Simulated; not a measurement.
**SiO2: response to strain**

SiO2 is deformed so: zz strain of -2 %. What stress and forces result, by LAPW, PAW and all-electron datasets made for the crystal?

Method: DFT PBE, scalar-relativistic.

## 1. The system as given

Symmetry: P4_2/mnm, No. 136, tetragonal system. The conventional cell has a = 4.180 Å, b = 4.180 Å, c = 2.668 Å, α = 90.00°, β = 90.00°, γ = 90.00°. Around Si (site symmetry mmm) lie 6 O at 1.76 to 1.81 Å. O (site symmetry m2m) is surrounded by 3 Si at 1.76 to 1.81 Å.

Coordinates:

```cif
data_structure
_symmetry_space_group_name_H-M 'P4_2/mnm'
_symmetry_Int_Tables_number 136
_cell_length_a 4.1801
_cell_length_b 4.1801
_cell_length_c 2.6678
_cell_angle_alpha 90.000
_cell_angle_beta 90.000
_cell_angle_gamma 90.000
_cell_volume 46.62
loop_
_atom_site_label
_atom_site_type_symbol
_atom_site_symmetry_multiplicity
_atom_site_Wyckoff_symbol
_atom_site_fract_x
_atom_site_fract_y
_atom_site_fract_z
_atom_site_occupancy
Si1 Si 2 a 0.00000 0.00000 0.00000 1
O1 O 4 f 0.30670 0.30670 0.00000 1
```

The file gives the conventional cell by its symmetry; the runs use the cell typed in the input.

Atoms are numbered in the order of the input: Si1, Si2, O3, O4, O5, O6.

## 2. After the deformation

Space group P4_2/mnm before, P4_2/mnm after.

## 3. Full-potential LAPW

Input file input.yaml:

```yaml
crystal:
  lattice:
    - [4.1801, 0.0, 0.0]
    - [0.0, 4.1801, 0.0]
    - [0.0, 0.0, 2.614444]
  atoms:
    - { symbol: Si, position: [0.0, 0.0, 0.0] }
    - { symbol: Si, position: [0.5, 0.5, 0.5] }
    - { symbol: O, position: [0.3067, 0.3067, 0.0] }
    - { symbol: O, position: [0.1933, 0.8067, 0.5] }
    - { symbol: O, position: [0.6933, 0.6933, 0.0] }
    - { symbol: O, position: [0.8067, 0.1933, 0.5] }
kpoints:
  mp_grid: { grid: [6, 6, 9] }
  band_path:
    path:
      - [0.0, 0.0, 0.0]
      - [0.0, 0.5, 0.0]
      - [0.5, 0.5, 0.0]
      - [0.0, 0.0, 0.0]
      - [0.0, 0.0, 0.5]
      - [0.0, 0.5, 0.5]
      - [0.5, 0.5, 0.5]
      - [0.0, 0.0, 0.5]
      - [0.0, 0.5, 0.0]
    npoints: 5
scf:
  occupations: { method: fermi_dirac, width: 0.03 }
hamiltonian:
  xc: pbe
  pseudopotentials: { kind: all_electron, lapw: { basis_error: 0.001 } }
output:
  forces: true
  stress: true
  eigenvalues: true
```

On the command line:

```
dft run input.yaml --threads 2 --pin off --max-ram 6144MiB --backend cpu --events-out ev --progress --plain --runs-dir out
```

Log, cut to the lines that bear on the results:

```text
LAPW: plane waves up to 11.125 Å⁻¹, error target 1.0e-3 eV per atom; small_component_spin mean_spin; O in spheres of 0.845 Å, 8 of its electrons in bands, Dirac shells []; Si in spheres of 0.892 Å, 12 of its electrons in bands, Dirac shells []
[...]
Pseudopotentials: kind: all_electron
Pseudopotential: Si, LAPW, valence charge 12, Koelling and Harmon's equation, gaussian nucleus
Pseudopotential: O, LAPW, valence charge 8, Koelling and Harmon's equation, gaussian nucleus
Functional definition: PBE
[...]
Crystal: 6 atoms, lattice volume = 45.683 Å³
Basis set: ecut = 471.5217398642075 eV, 1073 PW (Γ), exchange–correlation at level 2
Bands: 34, of which v1, the nominal top of the filled ones, is band 28 counted from 1 (27 counted from 0)
Symmetry: 16 space group operations
Space group: P42/mnm (ITA 136), of the structure as read, at distance tolerance 3.6e-5 Å
k-points: 50 of 324
[...]
SCF iter   1: F=—  HF=-23988.199881 eV  |F-HF|=—  |Δ(HF+E_count)|=         —  Δρ=1.54e-1  dr2=8.51e0  ethr=1.52e-2  ⟨swp⟩=2.0  Hψ=11750  notcnv=0
[...]
the basis was enlarged: its passes take 548.7 KiB over the memory plan, 2 of 2 planned eigensolver slots
[...]
SCF iter   7: F=-23983.547611 eV  HF=-23983.547611 eV  |F-HF|=1.69e-8  |Δ(HF+E_count)|=   1.16e-7  Δρ=7.72e-6  dr2=1.46e-8  ethr=8.06e-10  ⟨swp⟩=2.5  Hψ=4894  notcnv=0
[...]
NSCF: frozen V_eff on 41 k-points
SCF converged after 7 iterations
Free energy (F): -23983.547611 eV
[...]
E sigma→0 (E₀):  -23983.547611 eV
Fermi energy:    15.037000 eV
[...]
--- Forces (eV/Å), atoms counted from 1 ---
  atom   1  Si    -0.00000000    -0.00000000    -0.00000000
  atom   2  Si    -0.00000000     0.00000000     0.00000000
  atom   3  O     -0.19082226    -0.19082226    -0.00000000
  atom   4  O      0.19082226    -0.19082226     0.00000000
  atom   5  O      0.19082226     0.19082226     0.00000000
  atom   6  O     -0.19082226     0.19082226    -0.00000000
[...]
--- Stress (GPa, compression-positive) ---
       15.026571       0.000000       0.000000
        0.000000      15.026571       0.000000
        0.000000       0.000000      27.509398
  P = ⅓ Tr σ = 19.1875 GPa (191.875 kbar)
--- Band table (eV; the first three rows and the last of 50) ---
[...]
```

Run time: 21 s. Hardware: 2 threads of Intel Xeon Platinum 8488C (Sapphire Rapids), shared host; peak memory 0.59 GiB.

Read from it: pressure 19.19 GPa; gap 6.08 eV, direct at Γ; largest force 0.270 eV/Å.

## 4. PAW on the default files

Input file input.yaml:

```yaml
crystal:
  lattice:
    - [4.1801, 0.0, 0.0]
    - [0.0, 4.1801, 0.0]
    - [0.0, 0.0, 2.614444]
  atoms:
    - { symbol: Si, position: [0.0, 0.0, 0.0] }
    - { symbol: Si, position: [0.5, 0.5, 0.5] }
    - { symbol: O, position: [0.3067, 0.3067, 0.0] }
    - { symbol: O, position: [0.1933, 0.8067, 0.5] }
    - { symbol: O, position: [0.6933, 0.6933, 0.0] }
    - { symbol: O, position: [0.8067, 0.1933, 0.5] }
kpoints:
  mp_grid: { grid: [6, 6, 9] }
scf:
  occupations: { method: fermi_dirac, width: 0.03 }
hamiltonian:
  xc: pbe
  pseudopotentials: { kind: paw }
output:
  forces: true
  stress: true
  eigenvalues: true
  efg: { contact_densities: true }
```

On the command line:

```
dft run input.yaml --threads 2 --pin off --max-ram 6144MiB --backend cpu --events-out ev --progress --plain --runs-dir out
```

Log:

```text
Engine: dft
Pseudopotentials: kind: paw
Pseudopotential: Si, paw, valence charge 4, recommended cutoff 420 eV (normal)
Pseudopotential: O, paw, valence charge 6, recommended cutoff 420 eV (normal)
[... 1 set-up line as earlier in the session ...]
  parameter kappa = 0.804
  parameter beta = 0.06672455060314922
  exchange = pbe_x(kappa = kappa, mu = beta*pi^2/3)
  correlation = pbe_c(beta = beta)
Crystal: 6 atoms, lattice volume = 45.683 Å³
Basis set: ecut = 420 eV, 881 PW (Γ), exchange–correlation on 60×60×36 points (8 copies of the dense FFT grid, shifted against one another)
Bands: 22, of which v1, the nominal top of the filled ones, is band 16 counted from 1 (15 counted from 0)
[... 2 set-up lines as earlier in the session ...]
k-points: 50 of 324
Non-local potential: Si, projectors of the file, l = 0: 2, l = 1: 2, l = 2: 2
Non-local potential: O, projectors of the file, l = 0: 2, l = 1: 2, l = 2: 1
PAW form: soft (Blöchl's): semilocal exchange-correlation on the pseudo side does not see the compensation charge
PAW one-centre angular grid: Si, 110 points (default); XC on 64 Gauss nodes
PAW one-centre angular grid: O, 110 points (default); XC on 64 Gauss nodes
Initial density: superposition of atomic densities (neutral atoms: chi_scale 0, normalization atom), corrected by the library's trained network
Initial wavefunctions: pseudopotential atomic-orbital guess
Functional: x = pbe(κ = 0.804, μ = 0.2195149727645171), c = pbe(β = 0.06672455060314922)
SCF iter   1: F=—  HF=-3546.852790 eV  |F-HF|=—  |Δ(HF+E_count)|=         —  Δρ=3.42e-3  dr2=2.10e-3  ethr=1.77e-3  ⟨swp⟩=6.2  Hψ=6078  notcnv=0
preconditioner: auto → none  [insulator: Δε(μ)=6.072 eV  Ē_g=19.158 eV  σ=0.030 eV  W_gap=1.00  n_scr=10 (ndim 8)  ℏωp=31.1 eV  f_vac=0.000  D(μ)=0.00/eV (n_scr^D=0)  ε∞_Penn≈3.6]
SCF iter   2: F=—  HF=-3546.853404 eV  |F-HF|=—  |Δ(HF+E_count)|=   6.14e-4  Δρ=1.65e-3  dr2=4.31e-4  ethr=6.57e-6  ⟨swp⟩=2.1  Hψ=2369  notcnv=0  defer=23
SCF iter   3: F=—  HF=-3546.853459 eV  |F-HF|=—  |Δ(HF+E_count)|=   5.52e-5  Δρ=7.33e-4  dr2=6.25e-5  ethr=1.35e-6  ⟨swp⟩=2.0  Hψ=1602  notcnv=0  defer=4
automatic band count: iteration 3 solves 21 bands in place of 22: the levels show a gap, and the empty bands left out lie too high to hold charge; the band table lists the bands solved (type scf.n_extra_bands for more)
SCF iter   4: F=—  HF=-3546.853368 eV  |F-HF|=—  |Δ(HF+E_count)|=   9.16e-5  Δρ=1.12e-4  dr2=2.92e-6  ethr=1.95e-7  ⟨swp⟩=2.0  Hψ=1777  notcnv=0  defer=4
SCF iter   5: F=—  HF=-3546.853369 eV  |F-HF|=—  |Δ(HF+E_count)|=   9.75e-7  Δρ=2.39e-5  dr2=1.73e-7  ethr=9.13e-9  ⟨swp⟩=2.0  Hψ=1700  notcnv=0  defer=4
SCF iter   6: F=-3546.853369 eV  HF=-3546.853369 eV  |F-HF|=2.16e-9  |Δ(HF+E_count)|=   2.20e-8  Δρ=5.18e-6  dr2=6.94e-9  ethr=3.13e-10  ⟨swp⟩=6.8  Hψ=4346  notcnv=0
SCF 1 converged in 6 iterations: F = -3546.853369 eV  dr2 = 6.94e-9
SCF converged after 6 iterations
Free energy (F): -3546.853369 eV
Harris-Foulkes:  -3546.853369 eV  (|F-HF|=2.16e-9)
Internal energy: -3546.853369 eV  (E = F + TS)
E sigma→0 (E₀):  -3546.853369 eV
Fermi energy:    13.892527 eV
--- Per-component energies (eV) ---
  E_band       = 72.698786
  E_kinetic    = 820.067189
  E_local      = -1211.142478  (includes V_loc(G=0)·N_el)
  E_nonlocal   = 237.580969
  E_hartree    = 430.669951
  E_xc         = -413.478124
  E_vxc        = -481.630986  (∫ρ·V_xc dr)
  E_paw        = -1662.622329  (= ΣΔE_a)
  E_vpaw       = -153.527945  (= ΣTr[D̂ρ^β])
  E_aug_tail   = 0.010147  (compensation charges beyond the density's cutoff)
  E_ewald      = -1747.938694
  E_smearing   = -0.000000  (= −TS)
  E_closure    = -0.000000  (closes the sum)
  Σ components = -3546.853369   (vs F -3546.853369, Δ=0.00e0)
--- Forces (eV/Å), atoms counted from 1 ---
  atom   1  Si     0.00000000    -0.00000000     0.00000000
  atom   2  Si     0.00000000    -0.00000000     0.00000000
  atom   3  O     -0.19354506    -0.19354506     0.00000000
  atom   4  O      0.19354506    -0.19354506     0.00000000
  atom   5  O      0.19354506     0.19354506    -0.00000000
  atom   6  O     -0.19354506     0.19354506    -0.00000000
  max |Σ_I F_I| component: 2.78e-17 eV/Å
--- Stress (GPa, compression-positive) ---
       15.075930       0.000000       0.000000
        0.000000      15.075930       0.000000
        0.000000       0.000000      27.560901
  P = ⅓ Tr σ = 19.2376 GPa (192.376 kbar)
--- PAW observables at the nuclei: V_zz in 10²¹ V/m², potentials from the cell's mean, atoms counted from 1 ---
  atom   1  Si V_zz =    +2.743918   η = 0.3021   by run symmetry: allowed
            electrostatic potential = -1361.464913 V   contact ρ = 12799.562846 e/Å³
  atom   2  Si V_zz =    +2.743918   η = 0.3021   by run symmetry: allowed
            electrostatic potential = -1361.464913 V   contact ρ = 12799.562846 e/Å³
  atom   3  O  V_zz =   -10.718904   η = 0.2049   by run symmetry: allowed
            electrostatic potential = -626.693506 V   contact ρ = 2153.843073 e/Å³
  atom   4  O  V_zz =   -10.718904   η = 0.2049   by run symmetry: allowed
            electrostatic potential = -626.693506 V   contact ρ = 2153.843073 e/Å³
  atom   5  O  V_zz =   -10.718904   η = 0.2049   by run symmetry: allowed
            electrostatic potential = -626.693506 V   contact ρ = 2153.843073 e/Å³
  atom   6  O  V_zz =   -10.718904   η = 0.2049   by run symmetry: allowed
            electrostatic potential = -626.693506 V   contact ρ = 2153.843073 e/Å³
--- Band table (eV; the first three rows and the last of 50) ---
  k-point 0: bands = ["-11.9167", "-8.2206", "-8.2206", "-8.0578", "-0.0769", "4.2575", "4.2575", "4.4711", "5.6291", "5.6331", "7.7862", "7.7862", "8.4021", "9.9580", "9.9580", "10.8576", "16.9268", "17.9753", "19.8687", "19.8687", "22.1053"]
  k-point 1: bands = ["-11.7436", "-8.1282", "-8.1282", "-8.0233", "-0.0039", "4.4028", "4.4028", "4.6598", "5.1060", "5.4177", "7.1997", "7.1997", "7.7927", "9.8389", "9.8389", "10.7177", "17.5008", "18.9059", "20.5910", "20.5910", "21.6303"]
  k-point 2: bands = ["-11.2421", "-7.9922", "-7.8809", "-7.8809", "0.1589", "4.1778", "4.6030", "4.8156", "4.8156", "5.2122", "5.9204", "5.9204", "6.6727", "9.4580", "9.4580", "10.2663", "18.5152", "20.8299", "21.2907", "22.1723", "22.1723"]
  k-point 49: bands = ["-8.8278", "-8.8278", "-7.5798", "-7.5798", "0.1238", "0.1238", "2.6588", "2.6588", "6.1734", "6.1734", "6.2722", "6.2722", "9.0225", "9.0225", "9.2425", "9.2425", "18.3849", "18.3849", "21.9996", "21.9996", "22.7180"]
```

It took 1.7 s on 2 threads of Intel Xeon Platinum 8488C (Sapphire Rapids), shared host; peak memory 0.4 GiB.

Result: pressure 19.24 GPa; gap on the k mesh 6.07 eV; largest force 0.274 eV/Å; Vzz Si1 2.74 (η = 0.30), O3 -10.72 (η = 0.20) (10²¹ V/m²).

## 5. All-electron PAW on datasets made for the crystal

Edit input.yaml of step 4 so:

```diff
@@ -18,3 +18,3 @@
   xc: pbe
-  pseudopotentials: { kind: paw }
+  pseudopotentials: { kind: all_electron, datasets: crystal }
 output:
```

On the command line:

```
dft run input.yaml --threads 2 --pin off --max-ram 6144MiB --backend cpu --events-out ev --progress --plain --runs-dir out
```

Log:

```text
hamiltonian.pseudopotentials.datasets: crystal makes datasets for this crystal and solves the spheres of its atoms anew in each pass: cutoff 560.0 eV, the density's 2800.0 eV; for an error of 0.50 meV an atom under PBE, 3.0 meV for the cell; an energy difference from a run of another recipe may be off by several times the error for the cell, under r2SCAN by more, where some 0.1 meV an atom stays at smaller errors; O in spheres of 0.915 Å, 6 of its electrons in bands; Si in spheres of 0.815 Å, 4 of its electrons in bands, 8 on its site; only band paths and densities of states list, in semicore columns, the levels of the semicore shells that are solved separately: 2s of Si, 2p of Si
[... 2 set-up lines as earlier in the session ...]
Pseudopotential: Si, paw, valence charge 12, recommended cutoff 560 eV (normal), Koelling and Harmon's equation, gaussian nucleus
Pseudopotential: O, paw, valence charge 6, recommended cutoff 560 eV (normal), Koelling and Harmon's equation, gaussian nucleus
[... 5 set-up lines as earlier in the session ...]
Crystal: 6 atoms, lattice volume = 45.683 Å³
Basis set: ecut = 560 eV, 1375 PW (Γ), exchange–correlation on 80×80×48 points (8 copies of the dense FFT grid, shifted against one another)
Bands: 22, of which v1, the nominal top of the filled ones, is band 16 counted from 1 (15 counted from 0)
[... 2 set-up lines as earlier in the session ...]
k-points: 50 of 324
Non-local potential: Si, projectors of the file, l = 0: 1, l = 1: 1
Non-local potential: O, projectors of the file, l = 0: 1, l = 1: 2
[... 1 set-up line as earlier in the session ...]
PAW one-centre angular grid: Si, 110 points (default); XC on its mesh's 1827 points in the sphere
PAW one-centre angular grid: O, 110 points (default); XC on its mesh's 1915 points in the sphere
Initial density: superposition of atomic densities (neutral atoms: chi_scale 0, normalization atom)
[... 2 set-up lines as earlier in the session ...]
iter 1 solved again at ethr=4.90e-2 eV; its pass at ethr=1.00e-1 eV (dr2=1.57e1 eV) is discarded
SCF iter   1: F=—  HF=-23987.853723 eV  |F-HF|=—  |Δ(HF+E_count)|=         —  Δρ=2.04e-1  dr2=1.48e1  ethr=4.90e-2  ⟨swp⟩=2.4  Hψ=6327  notcnv=0
preconditioner: auto → none  [insulator: Δε(μ)=7.566 eV  Ē_g=20.342 eV  σ=0.030 eV  W_gap=1.00  n_scr=10 (ndim 8)  ℏωp=31.1 eV  f_vac=0.000  D(μ)=0.00/eV (n_scr^D=0)  ε∞_Penn≈3.3]
iter 2 solved again at ethr=2.90e-3 eV; its pass at ethr=4.63e-2 eV (dr2=9.29e-1 eV) is discarded
SCF iter   2: F=—  HF=-23983.734259 eV  |F-HF|=—  |Δ(HF+E_count)|=    4.12e0  Δρ=7.50e-2  dr2=9.78e-1  ethr=2.90e-3  ⟨swp⟩=3.4  Hψ=5554  notcnv=0  defer=28
SCF iter   3: F=—  HF=-23983.505506 eV  |F-HF|=—  |Δ(HF+E_count)|=   2.29e-1  Δρ=2.30e-2  dr2=9.90e-2  ethr=2.90e-3  ⟨swp⟩=3.2  Hψ=2973  notcnv=0  defer=2
SCF iter   4: F=—  HF=-23983.546842 eV  |F-HF|=—  |Δ(HF+E_count)|=   4.13e-2  Δρ=4.29e-3  dr2=4.92e-3  ethr=3.09e-4  ⟨swp⟩=2.5  Hψ=2242  notcnv=0  defer=15
SCF iter   5: F=—  HF=-23983.549235 eV  |F-HF|=—  |Δ(HF+E_count)|=   2.39e-3  Δρ=5.65e-4  dr2=9.92e-5  ethr=1.54e-5  ⟨swp⟩=2.9  Hψ=2699  notcnv=0  defer=27
SCF iter   6: F=—  HF=-23983.549256 eV  |F-HF|=—  |Δ(HF+E_count)|=   2.13e-5  Δρ=9.51e-5  dr2=1.26e-6  ethr=3.10e-7  ⟨swp⟩=3.2  Hψ=3170  notcnv=0  defer=9
SCF iter   7: F=-23983.549257 eV  HF=-23983.549257 eV  |F-HF|=7.24e-9  |Δ(HF+E_count)|=   4.74e-7  Δρ=1.71e-5  dr2=4.65e-8  ethr=3.95e-9  ⟨swp⟩=3.1  Hψ=2661  notcnv=0  defer=5
SCF 1 converged in 7 iterations: F = -23983.549256 eV  dr2 = 4.65e-8
  Residual-converged pass: ⟨swp⟩=3.3  Hψ=2569  notcnv=0  max |occ|·‖R‖ = 6.6e-6 eV (tolerance 6.7e-6 eV)  dr2=4.74e-8  dr2_onsite=6.34e-8  max |Δocc| = 0.0e0
SCF converged after 7 iterations
Free energy (F): -23983.549256 eV
Harris-Foulkes:  -23983.549256 eV  (|F-HF|=7.24e-9)
Internal energy: -23983.549256 eV  (E = F + TS)
E sigma→0 (E₀):  -23983.549256 eV
Past the cutoff: the bands carry plane waves up to 1.75 times it, of which those up to 1.5 times it add -0.000069 eV an atom, each by itself; the spheres take 0.000062 eV an atom off the energy for waves past 1.75 times it
By the cutoff:   a pressure is off by up to 0.006 GPa (1.2 times the spheres' own share and the shells' term, over an atom's volume, and 0.004 GPa: a bound that held against runs at twice the plane waves)
Past the cutoffs: a stress includes 0.0029 GPa for waves and charges beyond them, in addition to the slope of what the spheres take
In the spheres:  the bands' charges fall short by 1.0e-8 e at most (sound up to 1e-3), those of shells solved beside the bands by 1.6e-7 e (sound up to 5e-4)
Fermi energy:    15.036962 eV
--- Per-component energies (eV) ---
  The terms above E_closure are by the made datasets' own strengths, without shells solved beside the bands.
--- Forces (eV/Å), atoms counted from 1 ---
  atom   1  Si    -0.00000000    -0.00000000     0.00000000
  atom   2  Si     0.00000000    -0.00000000     0.00000000
  atom   3  O     -0.19104429    -0.19104429     0.00000000
  atom   4  O      0.19104429    -0.19104429     0.00000000
  atom   5  O      0.19104429     0.19104429    -0.00000000
  atom   6  O     -0.19104429     0.19104429    -0.00000000
  max |Σ_I F_I| component: 8.33e-17 eV/Å
--- Stress (GPa, compression-positive) ---
       15.031037       0.000000       0.000000
        0.000000      15.031037       0.000000
        0.000000       0.000000      27.515513
  P = ⅓ Tr σ = 19.1925 GPa (191.925 kbar)
  It holds what live shells' own plane waves past their cutoff add
--- PAW observables at the nuclei: V_zz in 10²¹ V/m², potentials from the cell's mean, atoms counted from 1 ---
  atom   1  Si V_zz =    +2.724365   η = 0.2562   by run symmetry: allowed
            electrostatic potential = -1361.711238 V   contact ρ = 12808.478825 e/Å³
  atom   2  Si V_zz =    +2.724365   η = 0.2562   by run symmetry: allowed
            electrostatic potential = -1361.711238 V   contact ρ = 12808.478825 e/Å³
  atom   3  O  V_zz =   -10.485933   η = 0.2005   by run symmetry: allowed
            electrostatic potential = -626.700188 V   contact ρ = 2154.353794 e/Å³
  atom   4  O  V_zz =   -10.485933   η = 0.2005   by run symmetry: allowed
            electrostatic potential = -626.700188 V   contact ρ = 2154.353794 e/Å³
  atom   5  O  V_zz =   -10.485933   η = 0.2005   by run symmetry: allowed
            electrostatic potential = -626.700188 V   contact ρ = 2154.353794 e/Å³
  atom   6  O  V_zz =   -10.485933   η = 0.2005   by run symmetry: allowed
            electrostatic potential = -626.700188 V   contact ρ = 2154.353794 e/Å³
--- Band table (eV; the first three rows and the last of 50) ---
  k-point 0: bands = ["-10.7756", "-7.0788", "-7.0788", "-6.9156", "1.0652", "5.3982", "5.3982", "5.6094", "6.7716", "6.7718", "8.9230", "8.9230", "9.5444", "11.0996", "11.0996", "11.9953", "18.0779", "19.1090", "21.0043", "21.0043"]
  k-point 1: bands = ["-10.6024", "-6.9863", "-6.9863", "-6.8812", "1.1382", "5.5433", "5.5433", "5.7980", "6.2478", "6.5573", "8.3376", "8.3376", "8.9343", "10.9799", "10.9799", "11.8558", "18.6514", "20.0424", "21.7268", "21.7268"]
  k-point 2: bands = ["-10.1009", "-6.8502", "-6.7388", "-6.7388", "1.3007", "5.3178", "5.7438", "5.9555", "5.9555", "6.3503", "7.0591", "7.0591", "7.8125", "10.5975", "10.5975", "11.4047", "19.6633", "21.9721", "22.4225", "23.3088"]
  k-point 49: bands = ["-7.6865", "-7.6865", "-6.4378", "-6.4378", "1.2650", "1.2650", "3.7983", "3.7983", "7.3136", "7.3136", "7.4115", "7.4115", "10.1625", "10.1625", "10.3818", "10.3818", "19.5254", "19.5254", "23.1347", "23.1347"]
```

Run time: 9.8 s. Hardware: 2 threads of Intel Xeon Platinum 8488C (Sapphire Rapids), shared host; peak memory 0.81 GiB.

In short: pressure 19.19 GPa; gap on the k mesh 6.08 eV; largest force 0.270 eV/Å; Vzz Si1 2.72 (η = 0.26), O3 -10.49 (η = 0.20) (10²¹ V/m²).

## 6. Side by side

Stress (GPa, compression positive):

| method | xx | yy | zz | yz | xz | xy |
| --- | --- | --- | --- | --- | --- | --- |
| LAPW | 15.03 | 15.03 | 27.51 | 0.00 | 0.00 | 0.00 |
| PAW | 15.08 | 15.08 | 27.56 | 0.00 | 0.00 | 0.00 |
| crystal datasets | 15.03 | 15.03 | 27.52 | 0.00 | 0.00 | 0.00 |

Forces (eV/Å):

| atom | LAPW x | LAPW y | LAPW z | PAW x | PAW y | PAW z | crystal datasets x | crystal datasets y | crystal datasets z |
| --- | --- | --- | --- | --- | --- | --- | --- | --- | --- |
| Si1 | 0.000 | 0.000 | 0.000 | 0.000 | 0.000 | 0.000 | 0.000 | 0.000 | 0.000 |
| Si2 | 0.000 | 0.000 | 0.000 | 0.000 | 0.000 | 0.000 | 0.000 | 0.000 | 0.000 |
| O3 | -0.191 | -0.191 | 0.000 | -0.194 | -0.194 | 0.000 | -0.191 | -0.191 | 0.000 |
| O4 | 0.191 | -0.191 | 0.000 | 0.194 | -0.194 | 0.000 | 0.191 | -0.191 | 0.000 |
| O5 | 0.191 | 0.191 | 0.000 | 0.194 | 0.194 | 0.000 | 0.191 | 0.191 | 0.000 |
| O6 | -0.191 | 0.191 | 0.000 | -0.194 | 0.194 | 0.000 | -0.191 | 0.191 | 0.000 |

```
          method  pressure (GPa)  gap on the k mesh (eV)  largest force (eV/Å)  Vzz Si1 (10²¹ V/m²)  Vzz O3 (10²¹ V/m²)  SCF cycles, all passes
            LAPW           19.19                    6.08                 0.270                    –                   –                       7
             PAW           19.24                    6.07                 0.274                 2.74              -10.72                       6
crystal datasets           19.19                    6.08                 0.270                 2.72              -10.49                       7
```

## 7. Summary of results

```
                                 quantity                                              value
                                 pressure  LAPW 19.19, PAW 19.24, crystal datasets 19.19 GPa
largest shear or deviatoric stress (LAPW)                                           8.32 GPa
```

In words: The largest part of the stress beyond the pressure is 8.32 GPa in size, in the zz component; the atoms are carried along and not relaxed. No run of the undeformed cell stands beside it, so the pressure holds what the given cell had before the change. PAW: stress within 0.05 GPa of LAPW, forces within 3 meV/Å. Crystal datasets: stress within 0.01 GPa of LAPW, forces within 1 meV/Å.
